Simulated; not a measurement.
# In₂O₃ with one F guest: a guest moving over a lattice plane

Aim: map the energy of In₂O₃ with one F guest (11 atoms in the cell, cell charge −1) over two coordinates, and find its wells, ridges and stiffness.

Program: an electronic-structure code. Level of theory: DFT LDA, scalar-relativistic, plane waves, PAW. These are calculated values, not measurements.

1 further run of the same task is left out (set aside as unsound or not needed).

## Step 1: The structure to begin with

Symmetry: R-3c, No. 167, trigonal system. Conventional cell: a = 5.487 Å, b = 5.487 Å, c = 14.510 Å, α = 90.00°, β = 90.00°, γ = 120.00°. In (site symmetry 3) is surrounded by 6 O at 2.12 to 2.26 Å. O (site symmetry 2) is surrounded by 4 In at 2.12 to 2.26 Å.

As a file:

```cif
data_structure
_symmetry_space_group_name_H-M 'P 1'
_symmetry_Int_Tables_number 1
_cell_length_a 5.7818
_cell_length_b 5.7818
_cell_length_c 5.7818
_cell_angle_alpha 56.655
_cell_angle_beta 56.655
_cell_angle_gamma 56.655
_cell_volume 126.11
loop_
_atom_site_label
_atom_site_type_symbol
_atom_site_fract_x
_atom_site_fract_y
_atom_site_fract_z
_atom_site_occupancy
In1 In 0.35731 0.35731 0.35731 1
In2 In 0.14269 0.14269 0.14269 1
In3 In 0.64269 0.64269 0.64269 1
In4 In 0.85731 0.85731 0.85731 1
O1 O 0.54800 0.95200 0.25000 1
O2 O 0.25000 0.54800 0.95200 1
O3 O 0.95200 0.25000 0.54800 1
O4 O 0.45200 0.04800 0.75000 1
O5 O 0.75000 0.45200 0.04800 1
O6 O 0.04800 0.75000 0.45200 1
```

The structure comes from the Crystallography Open Database.

## Step 2: Quick check of gap, pressure and forces

Contents of input.yaml:

```yaml
crystal:
  lattice:
    - [2.7434996989, 1.5839602897, 4.83667]
    - [-2.7434996989, 1.5839602897, 4.83667]
    - [0.0, -3.1679205794, 4.83667]
  atoms:
    - { symbol: In, position: [0.35731, 0.35731, 0.35731] }
    - { symbol: In, position: [0.14269, 0.14269, 0.14269] }
    - { symbol: In, position: [0.64269, 0.64269, 0.64269] }
    - { symbol: In, position: [0.85731, 0.85731, 0.85731] }
    - { symbol: O, position: [0.548, 0.952, 0.25] }
    - { symbol: O, position: [0.25, 0.548, 0.952] }
    - { symbol: O, position: [0.952, 0.25, 0.548] }
    - { symbol: O, position: [0.452, 0.048, 0.75] }
    - { symbol: O, position: [0.75, 0.452, 0.048] }
    - { symbol: O, position: [0.048, 0.75, 0.452] }
basis:
  ecutwfc: 420
kpoints:
  mp_grid: { grid: [6, 6, 6] }
hamiltonian:
  xc: lda
  pseudopotentials: { kind: paw, paw: { folder: soft_1 } }
scf:
  occupations: { method: gaussian, width: 0.1 }
output:
  forces: true
  stress: true
  eigenvalues: true
```

The run is started by

```bash
$ dft run input.yaml --threads 4 --pin off --max-ram 8192MiB --backend cpu --events-out ev --progress --plain --runs-dir out
```

Standard output (excerpt; [...] marks lines left out):

```text
[...]
SCF converged after 8 iterations
Free energy (F): -25161.582718 eV
[...]
E sigma→0 (E₀):  -25161.582718 eV
Fermi energy:    9.234354 eV
[...]
--- Forces (eV/Å), atoms counted from 1 ---
  atom   1  In    -0.00000000     0.00000000    -0.09571666
  atom   2  In     0.00000000    -0.00000000     0.09571666
  atom   3  In     0.00000000    -0.00000000     0.09571666
  atom   4  In     0.00000000     0.00000000    -0.09571666
  atom   5  O     -0.16597425     0.00000000    -0.00000000
  atom   6  O      0.08298712    -0.14373791    -0.00000000
  atom   7  O      0.08298712     0.14373791     0.00000000
  atom   8  O      0.16597425     0.00000000     0.00000000
[...]
--- Stress (GPa, compression-positive) ---
       -3.174228       0.000000      -0.000000
        0.000000      -3.174228       0.000000
        0.000000       0.000000      -3.493182
  P = ⅓ Tr σ = -3.2805 GPa (-32.805 kbar)
--- Band table (eV; the first three rows and the last of 32) ---
[...]
```

Run time: 3.4 s. Hardware: 4 threads of Arm Neoverse V2, shared host; peak memory 0.51 GiB.

Read-out: pressure -3.3 GPa, largest force 0.17 eV/Å, gap on this mesh 1.18 eV.

## Step 3: Full relaxation

input.yaml: that of step 2 with these lines changed.

```diff
@@ -24,3 +24,3 @@
 scf:
-  occupations: { method: gaussian, width: 0.1 }
+  occupations: { method: gaussian, width: 0.02 }
 output:
@@ -29 +29,6 @@
   eigenvalues: true
+relax:
+  adjacent_minimum: "off"
+  f_tol: 0.005
+  max_steps: 80
+  cell: { stress_tol: 0.05 }
```

The run is started by

```bash
$ dft run input.yaml --threads 4 --pin off --max-ram 8192MiB --backend cpu --events-out ev --progress --plain --runs-dir out
```

Standard output:

```text
Warning: <dir> the record states the generating functional pbe (its physics header spells it `PBE`), which answers neither for hamiltonian.xc's functional nor for the lda family's — results may be inconsistent (PPs are generated against a specific XC)
Warning: <dir> the record states the generating functional pbe (its physics header spells it `PBE`), which answers neither for hamiltonian.xc's functional nor for the lda family's — results may be inconsistent (PPs are generated against a specific XC)
Warning: RAYON_NUM_THREADS=4 ignored (pool sized by the plan → 4); use --threads N
Engine: dft, aarch64-unknown-linux-gnu
Pseudopotentials: kind: paw
Pseudopotential: In, paw, valence charge 13, recommended cutoff 420 eV (normal), <dir>
Pseudopotential: O, paw, valence charge 6, recommended cutoff 420 eV (normal), <dir>
Functional definition: SPW92
  exchange = slater_x
  correlation = pw_c
Crystal: 10 atoms, lattice volume = 126.109 Å³
Basis set: ecut = 420 eV, 2453 PW (Γ)
Bands: 54, of which v1, the nominal top of the filled ones, is band 44 counted from 1 (43 counted from 0)
Symmetry: 12 space group operations
Space group: R-3c (ITA 167), of the structure as read, at distance tolerance 5.0e-5 Å
k-points: 32 of 216
Non-local potential: In, projectors of the file, l = 0: 2, l = 1: 2, l = 2: 2, l = 3: 1
Non-local potential: O, projectors of the file, l = 0: 2, l = 1: 2, l = 2: 1
PAW form: soft (Blöchl's): semilocal exchange-correlation on the pseudo side does not see the compensation charge
PAW frozen core: In, regenerated for the run's functional, and the local potential with it (the file was generated under x = pbe(κ = 0.804, μ = 0.2195149727645171), c = pbe(β = 0.06672455060314922))
PAW frozen core: O, regenerated for the run's functional, and the local potential with it (the file was generated under x = pbe(κ = 0.804, μ = 0.2195149727645171), c = pbe(β = 0.06672455060314922))
PAW one-centre angular grid: In, 590 points (default); XC on 64 Gauss nodes
PAW one-centre angular grid: O, 110 points (default); XC on 64 Gauss nodes
Initial density: superposition of atomic densities (chi_scale 0.1, normalization cell, long waves kept (reshape's long-wave potential 0.00 eV rms))
Initial wavefunctions: pseudopotential atomic-orbital guess
Functional: x = slater, c = lda
SCF iter   1: F=—  HF=-25162.534710 eV  |F-HF|=—  |Δ(HF+E_count)|=         —  Δρ=5.98e-2  dr2=2.97e0  ethr=3.10e-3  ⟨swp⟩=6.2  Hψ=6645  notcnv=0  defer=1
preconditioner: auto → Resta (q_TF=auto, 2.569 Å⁻¹)  ε∞=4.5  [insulator: Δε(μ)=1.320 eV  Ē_g=16.667 eV  σ=0.020 eV  W_gap=1.00  n_scr=32 (ndim 8)  ℏωp=31.0 eV  f_vac=0.000  D(μ)=0.00/eV (n_scr^D=0)  ε∞_Penn≈4.5]
SCF iter   2: F=—  HF=-25161.871796 eV  |F-HF|=—  |Δ(HF+E_count)|=   6.63e-1  Δρ=2.94e-2  dr2=8.33e-1  ethr=3.10e-3  ⟨swp⟩=3.0  Hψ=2827  notcnv=0  defer=149
SCF iter   3: F=—  HF=-25161.586584 eV  |F-HF|=—  |Δ(HF+E_count)|=   2.85e-1  Δρ=4.18e-3  dr2=2.47e-2  ethr=9.46e-4  ⟨swp⟩=3.0  Hψ=3042  notcnv=0  defer=149
SCF iter   4: F=—  HF=-25161.582503 eV  |F-HF|=—  |Δ(HF+E_count)|=   4.08e-3  Δρ=1.23e-3  dr2=2.19e-3  ethr=2.81e-5  ⟨swp⟩=2.9  Hψ=2922  notcnv=0  defer=149
SCF iter   5: F=—  HF=-25161.582707 eV  |F-HF|=—  |Δ(HF+E_count)|=   2.05e-4  Δρ=1.64e-4  dr2=4.69e-5  ethr=2.49e-6  ⟨swp⟩=2.1  Hψ=2992  notcnv=0  defer=149
SCF iter   6: F=—  HF=-25161.582718 eV  |F-HF|=—  |Δ(HF+E_count)|=   1.12e-5  Δρ=5.03e-5  dr2=2.80e-6  ethr=5.33e-8  ⟨swp⟩=3.0  Hψ=3583  notcnv=0  defer=149
SCF iter   7: F=—  HF=-25161.582718 eV  |F-HF|=—  |Δ(HF+E_count)|=   1.64e-7  Δρ=1.60e-5  dr2=2.45e-7  ethr=3.19e-9  ⟨swp⟩=2.0  Hψ=2955  notcnv=0  defer=149
SCF iter   8: F=-25161.582718 eV  HF=-25161.582718 eV  |F-HF|=7.17e-10  |Δ(HF+E_count)|=   1.27e-8  Δρ=2.59e-6  dr2=8.95e-9  ethr=1.14e-10  ⟨swp⟩=10.4  Hψ=7382  notcnv=0
SCF 1 converged in 8 iterations: F = -25161.582718 eV  dr2 = 8.95e-9
relax step   1: F+E_penalty+E_count = -25161.58271812 eV  Δ(F+E_penalty+E_count) = +0.000e0 eV  max|allowed force component| = 1.660e-1 eV/Å  Δτ_max = 0.0000 Å  P = -3.281 GPa  Ω = 126.109 Å³  (8 SCF iters, dr2 threshold 1.00e-7 eV, accepted)
Crystal: 10 atoms, lattice volume = 123.432 Å³
Basis set: ecut = 420 eV, 2417 PW (Γ)
Initial density: handed on by an earlier stage of this run
Initial wavefunctions: those handed on with the density
iter 1 solved again at ethr=1.30e-5 eV; its pass at ethr=3.10e-3 eV (dr2=1.15e-2 eV) is discarded
SCF iter   1: F=—  HF=-25161.624130 eV  |F-HF|=—  |Δ(HF+E_count)|=         —  Δρ=3.75e-3  dr2=1.19e-2  ethr=1.30e-5  ⟨swp⟩=2.8  Hψ=8907  notcnv=0
preconditioner: auto → Resta (q_TF=auto, 2.579 Å⁻¹)  ε∞=4.7  [insulator: Δε(μ)=1.321 eV  Ē_g=16.277 eV  σ=0.020 eV  W_gap=1.00  n_scr=32 (ndim 8)  ℏωp=31.4 eV  f_vac=0.013  D(μ)=0.00/eV (n_scr^D=0)  ε∞_Penn≈4.7]
SCF iter   2: F=—  HF=-25161.620784 eV  |F-HF|=—  |Δ(HF+E_count)|=   3.35e-3  Δρ=1.42e-3  dr2=1.58e-3  ethr=1.30e-5  ⟨swp⟩=2.6  Hψ=3144  notcnv=0
SCF iter   3: F=—  HF=-25161.620363 eV  |F-HF|=—  |Δ(HF+E_count)|=   4.21e-4  Δρ=5.47e-4  dr2=3.70e-4  ethr=1.79e-6  ⟨swp⟩=2.1  Hψ=2361  notcnv=0
SCF iter   4: F=—  HF=-25161.620276 eV  |F-HF|=—  |Δ(HF+E_count)|=   8.64e-5  Δρ=1.44e-4  dr2=4.40e-5  ethr=4.20e-7  ⟨swp⟩=2.1  Hψ=3123  notcnv=0
SCF iter   5: F=—  HF=-25161.620268 eV  |F-HF|=—  |Δ(HF+E_count)|=   8.78e-6  Δρ=3.78e-5  dr2=1.59e-6  ethr=5.00e-8  ⟨swp⟩=3.0  Hψ=3507  notcnv=0
SCF iter   6: F=-25161.620268 eV  HF=-25161.620268 eV  |F-HF|=5.93e-9  |Δ(HF+E_count)|=   2.68e-7  Δρ=1.08e-5  dr2=1.70e-7  ethr=1.14e-9  ⟨swp⟩=5.6  Hψ=6221  notcnv=0
SCF 2 converged in 6 iterations: F = -25161.620268 eV  dr2 = 1.70e-7
relax step   2: F+E_penalty+E_count = -25161.62026784 eV  Δ(F+E_penalty+E_count) = -3.755e-2 eV  max|allowed force component| = 5.197e-2 eV/Å  Δτ_max = 0.0175 Å  P = +0.470 GPa  Ω = 123.432 Å³  energy of the carried Pulay correction = +8.489e-3 eV  (6 SCF iters, dr2 threshold 1.00e-6 eV, accepted)
Crystal: 10 atoms, lattice volume = 123.695 Å³
Basis set: ecut = 420 eV, 2415 PW (Γ)
iter 1 solved again at ethr=6.28e-7 eV; its pass at ethr=3.10e-3 eV (dr2=5.52e-4 eV) is discarded
SCF iter   1: F=—  HF=-25161.620995 eV  |F-HF|=—  |Δ(HF+E_count)|=         —  Δρ=9.34e-4  dr2=5.97e-4  ethr=6.28e-7  ⟨swp⟩=2.1  Hψ=7351  notcnv=0
preconditioner: auto → Resta (q_TF=auto, 2.578 Å⁻¹)  ε∞=4.7  [insulator: Δε(μ)=1.292 eV  Ē_g=16.248 eV  σ=0.020 eV  W_gap=1.00  n_scr=32 (ndim 8)  ℏωp=31.3 eV  f_vac=0.015  D(μ)=0.00/eV (n_scr^D=0)  ε∞_Penn≈4.7]
SCF iter   2: F=—  HF=-25161.620799 eV  |F-HF|=—  |Δ(HF+E_count)|=   1.96e-4  Δρ=4.06e-4  dr2=9.61e-5  ethr=6.28e-7  ⟨swp⟩=2.1  Hψ=2447  notcnv=0
SCF iter   3: F=—  HF=-25161.620771 eV  |F-HF|=—  |Δ(HF+E_count)|=   2.75e-5  Δρ=1.01e-4  dr2=9.82e-6  ethr=1.09e-7  ⟨swp⟩=2.0  Hψ=2374  notcnv=0
SCF iter   4: F=—  HF=-25161.620771 eV  |F-HF|=—  |Δ(HF+E_count)|=   1.81e-7  Δρ=4.77e-5  dr2=2.32e-6  ethr=1.12e-8  ⟨swp⟩=2.0  Hψ=2971  notcnv=0
SCF iter   5: F=-25161.620771 eV  HF=-25161.620771 eV  |F-HF|=1.54e-7  |Δ(HF+E_count)|=   3.44e-7  Δρ=1.84e-5  dr2=3.50e-7  ethr=1.14e-9  ⟨swp⟩=5.1  Hψ=5985  notcnv=0
SCF 3 converged in 5 iterations: F = -25161.620771 eV  dr2 = 3.50e-7
relax step   3: F+E_penalty+E_count = -25161.62077062 eV  Δ(F+E_penalty+E_count) = -5.028e-4 eV  max|allowed force component| = 1.987e-2 eV/Å  Δτ_max = 0.0053 Å  P = +0.062 GPa  Ω = 123.695 Å³  energy of the carried Pulay correction = +7.646e-3 eV  (5 SCF iters, dr2 threshold 1.00e-6 eV, accepted)
[... 8 lines left out ...]
relax step   4: F+E_penalty+E_count = -25161.62071773 eV  Δ(F+E_penalty+E_count) = +5.289e-5 eV  max|allowed force component| = 1.352e-2 eV/Å  Δτ_max = 0.0010 Å  P = -0.019 GPa  Ω = 123.770 Å³  energy of the carried Pulay correction = +7.405e-3 eV  (4 SCF iters, dr2 threshold 1.02e-7 eV, accepted)
[... 8 lines left out ...]
relax step   5: F+E_penalty+E_count = -25161.62075048 eV  Δ(F+E_penalty+E_count) = -3.275e-5 eV  max|allowed force component| = 5.133e-4 eV/Å  Δτ_max = 0.0010 Å  P = -0.002 GPa  Ω = 123.770 Å³  energy of the carried Pulay correction = +7.405e-3 eV  (5 SCF iters, dr2 threshold 1.14e-8 eV, accepted)
[... 9 lines left out ...]
relax step   6: F+E_penalty+E_count = -25161.61428255 eV  Δ(F+E_penalty+E_count) = +6.468e-3 eV  max|allowed force component| = 4.699e-4 eV/Å  Δτ_max = 0.0000 Å  P = -0.096 GPa  Ω = 123.770 Å³  stress off target by 9.67e-2 GPa  SCF on the basis re-selected at this cell (its energy is not comparable with the rows above)  (5 SCF iters)
[... 9 lines left out ...]
relax step   7: F+E_penalty+E_count = -25161.61450972 eV  Δ(F+E_penalty+E_count) = -2.272e-4 eV  max|allowed force component| = 5.520e-5 eV/Å  Δτ_max = 0.0002 Å  P = -0.001 GPa  Ω = 123.705 Å³  energy of the carried Pulay correction = +2.073e-4 eV  (4 SCF iters, dr2 threshold 2.34e-8 eV, accepted)
iter 1 solved again at ethr=1.05e-8 eV; its pass at ethr=3.10e-3 eV (dr2=9.20e-6 eV) is discarded
SCF iter   1: F=—  HF=-25161.614389 eV  |F-HF|=—  |Δ(HF+E_count)|=         —  Δρ=4.37e-6  dr2=1.79e-8  ethr=1.05e-8  ⟨swp⟩=4.0  Hψ=12487  notcnv=0
preconditioner: auto → Resta (q_TF=auto, 2.578 Å⁻¹)  ε∞=4.7  [insulator: Δε(μ)=1.294 eV  Ē_g=16.251 eV  σ=0.020 eV  W_gap=1.00  n_scr=32 (ndim 8)  ℏωp=31.3 eV  f_vac=0.015  D(μ)=0.00/eV (n_scr^D=0)  ε∞_Penn≈4.7]
SCF iter   2: F=—  HF=-25161.614384 eV  |F-HF|=—  |Δ(HF+E_count)|=   4.59e-6  Δρ=2.22e-6  dr2=7.70e-9  ethr=2.03e-11  ⟨swp⟩=2.0  Hψ=3116  notcnv=0
SCF iter   3: F=—  HF=-25161.614384 eV  |F-HF|=—  |Δ(HF+E_count)|=  4.51e-10  Δρ=1.36e-6  dr2=1.80e-9  ethr=8.75e-12  ⟨swp⟩=2.2  Hψ=2421  notcnv=0
SCF iter   4: F=-25161.614384 eV  HF=-25161.614384 eV  |F-HF|=7.28e-12  |Δ(HF+E_count)|=  2.91e-10  Δρ=2.42e-7  dr2=4.01e-11  ethr=1.00e-12  ⟨swp⟩=3.2  Hψ=7022  notcnv=0
SCF 8 converged in 4 iterations: F = -25161.614384 eV  dr2 = 4.01e-11
relax step   8: F+E_penalty+E_count = -25161.61438446 eV  Δ(F+E_penalty+E_count) = +1.253e-4 eV  max|allowed force component| = 1.670e-5 eV/Å  Δτ_max = 0.0000 Å  P = -0.003 GPa  Ω = 123.705 Å³  stress off target by 3.79e-3 GPa  SCF on the basis re-selected at this cell (its energy is not comparable with the rows above)  (4 SCF iters)
basis re-selected at this cell: Δ(F+E_penalty+E_count) = +1.253e-4 eV, ΔP = -0.001 GPa vs the last step (what re-selecting the basis moved, of the pressure what is left beyond the Pulay correction that the steps carried, after the strain that the cell walked since its last selection, with what the two solves' SCF thresholds leave and, on support functions, any second-order correction that the steps lacked; it is no measure of the basis error at this ecutwfc). This SCF's stress stands 3.79e-3 GPa from its target on what of the cell is left free (relax.cell.stress_tol is 5.00e-2 GPa) and its largest allowed force component is 1.67e-5 eV/Å (relax.f_tol is 5.00e-3 eV/Å): within both
SCF converged after 4 iterations
Free energy (F): -25161.614384 eV
Harris-Foulkes:  -25161.614384 eV  (|F-HF|=7.28e-12)
Internal energy: -25161.614384 eV  (E = F + TS)
E sigma→0 (E₀):  -25161.614384 eV
Fermi energy:    9.593495 eV
--- Per-component energies (eV) ---
  E_band       = 40.001408
  E_kinetic    = 1896.059105
  E_local      = -5530.291076  (includes V_loc(G=0)·N_el)
  E_nonlocal   = 1657.677239
  E_hartree    = 2160.349349
  E_xc         = -984.647194
  E_vxc        = -899.389767  (∫ρ·V_xc dr)
  E_paw        = -17205.658180  (= ΣΔE_a)
  E_vpaw       = -1404.757523  (= ΣTr[D̂ρ^β])
  E_aug_tail   = 0.004786  (compensation charges beyond the density's cutoff)
  E_ewald      = -7156.828080
  E_core_change = 1.719667  (= ΣΔE_core)
  E_smearing   = -0.000000  (= −TS)
  E_closure    = -0.000000  (closes the sum)
  Σ components = -25161.614384   (vs F -25161.614384, Δ=0.00e0)
--- Forces (eV/Å), atoms counted from 1 ---
  atom   1  In    -0.00000000     0.00000000    -0.00001670
  atom   2  In    -0.00000000    -0.00000000     0.00001670
  atom   3  In     0.00000000     0.00000000     0.00001670
  atom   4  In     0.00000000     0.00000000    -0.00001670
  atom   5  O     -0.00000054     0.00000000    -0.00000000
  atom   6  O      0.00000027    -0.00000047     0.00000000
  atom   7  O      0.00000027     0.00000047    -0.00000000
  atom   8  O      0.00000054     0.00000000     0.00000000
  atom   9  O     -0.00000027     0.00000047    -0.00000000
  atom  10  O     -0.00000027    -0.00000047     0.00000000
  max |Σ_I F_I| component: 1.16e-17 eV/Å
--- Stress (GPa, compression-positive) ---
       -0.002230      -0.000000      -0.000000
       -0.000000      -0.002230       0.000000
       -0.000000       0.000000      -0.003792
  P = ⅓ Tr σ = -0.0028 GPa (-0.028 kbar)
--- Band table (eV; the first three rows and the last of 32) ---
  k-point 0: bands = ["-8.6215", "-7.6403", "-7.6403", "-7.3970", "-7.3970", "-7.2975", "-3.3179", "-3.3179", "-3.1410", "-3.1410", "-3.1378", "-3.0018", "-2.9735", "-2.9735", "-2.9209", "-2.9209", "-2.8574", "-2.8574", "-2.7263", "-2.7263", "-2.7143", "-2.7123", "-2.3933", "-2.3933", "-1.6074", "-1.6074", "3.0890", "3.4102", "4.7255", "4.7255", "5.4697", "5.8181", "6.1694", "6.1694", "6.3059", "8.1350", "8.1350", "8.4051", "8.5407", "8.5407", "8.6653", "8.6653", "8.9163", "8.9163", "10.2404", "14.3588", "15.1845", "16.1306", "18.1940", "18.1940", "18.3434", "18.3873", "18.7333", "18.7333"]
  k-point 1: bands = ["-8.5369", "-7.6300", "-7.6235", "-7.4727", "-7.4155", "-7.3286", "-3.3000", "-3.2844", "-3.1674", "-3.1523", "-3.1150", "-3.0199", "-2.9588", "-2.9514", "-2.9436", "-2.9260", "-2.8708", "-2.8568", "-2.7534", "-2.7239", "-2.7222", "-2.6210", "-2.4242", "-2.3748", "-1.7389", "-1.6497", "3.2119", "3.4113", "4.3962", "5.1105", "5.2708", "5.9756", "6.3107", "6.5860", "6.7770", "7.3526", "7.9929", "8.0407", "8.4104", "8.4359", "8.6835", "8.7299", "8.7506", "8.8849", "11.1174", "14.6873", "15.0490", "15.8552", "17.1965", "17.6391", "18.5030", "18.5776", "19.2982", "19.3235"]
  k-point 2: bands = ["-8.3063", "-7.6927", "-7.5917", "-7.5739", "-7.4660", "-7.4030", "-3.2741", "-3.2278", "-3.1678", "-3.1446", "-3.0890", "-3.0426", "-3.0009", "-2.9768", "-2.9330", "-2.9206", "-2.8662", "-2.8431", "-2.7967", "-2.7256", "-2.7174", "-2.5537", "-2.3803", "-2.3228", "-1.9930", "-1.7998", "3.4597", "3.7004", "3.9515", "5.1801", "5.6956", "6.1635", "6.3242", "6.7846", "7.1808", "7.3282", "7.6003", "7.6879", "8.2553", "8.2918", "8.3062", "8.4014", "8.8013", "8.9460", "12.5437", "14.8156", "14.9475", "15.1742", "16.7380", "17.2647", "18.2322", "18.8333", "19.0358", "19.1903"]
  k-point 31: bands = ["-8.0051", "-8.0051", "-7.5218", "-7.5218", "-7.5218", "-7.5218", "-3.1982", "-3.1982", "-3.1862", "-3.1862", "-3.1862", "-3.1862", "-2.9954", "-2.9954", "-2.9954", "-2.9954", "-2.7447", "-2.7447", "-2.7447", "-2.7447", "-2.6098", "-2.6098", "-2.1014", "-2.1014", "-2.1014", "-2.1014", "3.7268", "3.7268", "5.2142", "5.2142", "5.9058", "5.9058", "5.9058", "5.9058", "6.8293", "6.8293", "7.7910", "7.7910", "7.7910", "7.7910", "8.7470", "8.7470", "8.7470", "8.7470", "13.3590", "13.3590", "16.1279", "16.1279", "17.0996", "17.0996", "18.6521", "18.6521", "18.6521", "18.6521"]
--- Relaxed structure (6 steps of the walk, 6 accepted, 2 SCFs on fresh bases) ---
  F+E_penalty+E_count = -25161.61438446 eV   max|allowed force component| = 1.670e-5 eV/Å   (the final SCF, on the basis selected at the relaxed cell)
  cell:  # Å, volume = 123.7052 Å³
    - [2.7304973793154024, 1.576453396969315, 4.789758865508555]
    - [-2.7304973793154024, 1.576453396969315, 4.789758865508555]
    - [-1.7507487053604473e-34, -3.15290679393863, 4.789758865508555]
  atoms:
    - { symbol: In, position: [0.3576814430498514, 0.3576814430498514, 0.3576814430498514] }
    - { symbol: In, position: [0.14231855695014875, 0.14231855695014875, 0.14231855695014875] }
    - { symbol: In, position: [0.6423185569501489, 0.6423185569501489, 0.6423185569501489] }
    - { symbol: In, position: [0.8576814430498514, 0.8576814430498514, 0.8576814430498514] }
    - { symbol: O, position: [0.5455376709826737, 0.9544623290173266, 0.2500000000000001] }
    - { symbol: O, position: [0.2500000000000001, 0.5455376709826737, 0.9544623290173266] }
    - { symbol: O, position: [0.9544623290173266, 0.25000000000000017, 0.5455376709826736] }
    - { symbol: O, position: [0.45446232901732664, 0.04553767098267353, 0.75] }
    - { symbol: O, position: [0.7500000000000002, 0.45446232901732675, 0.04553767098267364] }
    - { symbol: O, position: [0.04553767098267353, 0.75, 0.45446232901732664] }
```

Run time: 24 s. Hardware: 4 threads of Arm Neoverse V2, shared host; peak memory 0.54 GiB.

Relaxation path:

```csv
step,energy from step 1 (eV/cell),largest force component (eV/Å),pressure (GPa),volume (Å³)
1,0.0000,0.1660,-3.28,126.11
2,-0.0375,0.0520,0.47,123.43
3,-0.0381,0.0199,0.06,123.70
4,-0.0380,0.0135,-0.02,123.77
5,-0.0380,0.0005,0.00,123.77
6,-0.0316,0.0005,-0.10,123.77
7,-0.0318,0.0001,0.00,123.71
8,-0.0317,0.0000,0.00,123.71
```

Step 1 is the start. Steps 6, 8 each repeat the geometry before them on a plane-wave basis chosen anew, so the energy can jump there without any move.

Lengths and angles in the start's conventional setting:

|  | before | after | change |
| --- | --- | --- | --- |
| a (Å) | 5.487 | 5.461 | -0.5 % |
| b (Å) | 5.487 | 5.461 | -0.5 % |
| c (Å) | 14.510 | 14.369 | -1.0 % |
| volume (Å³/atom) | 12.61 | 12.37 | -1.9 % |
| shortest distance (Å) | 2.116 | 2.110 | -0.3 % |
| space group (0.01 Å) | R-3c | R-3c | same |

The run keeps the 12 symmetry operations of the start, so it could not have lowered the symmetry.

(Part 1 of 4 ends here.)
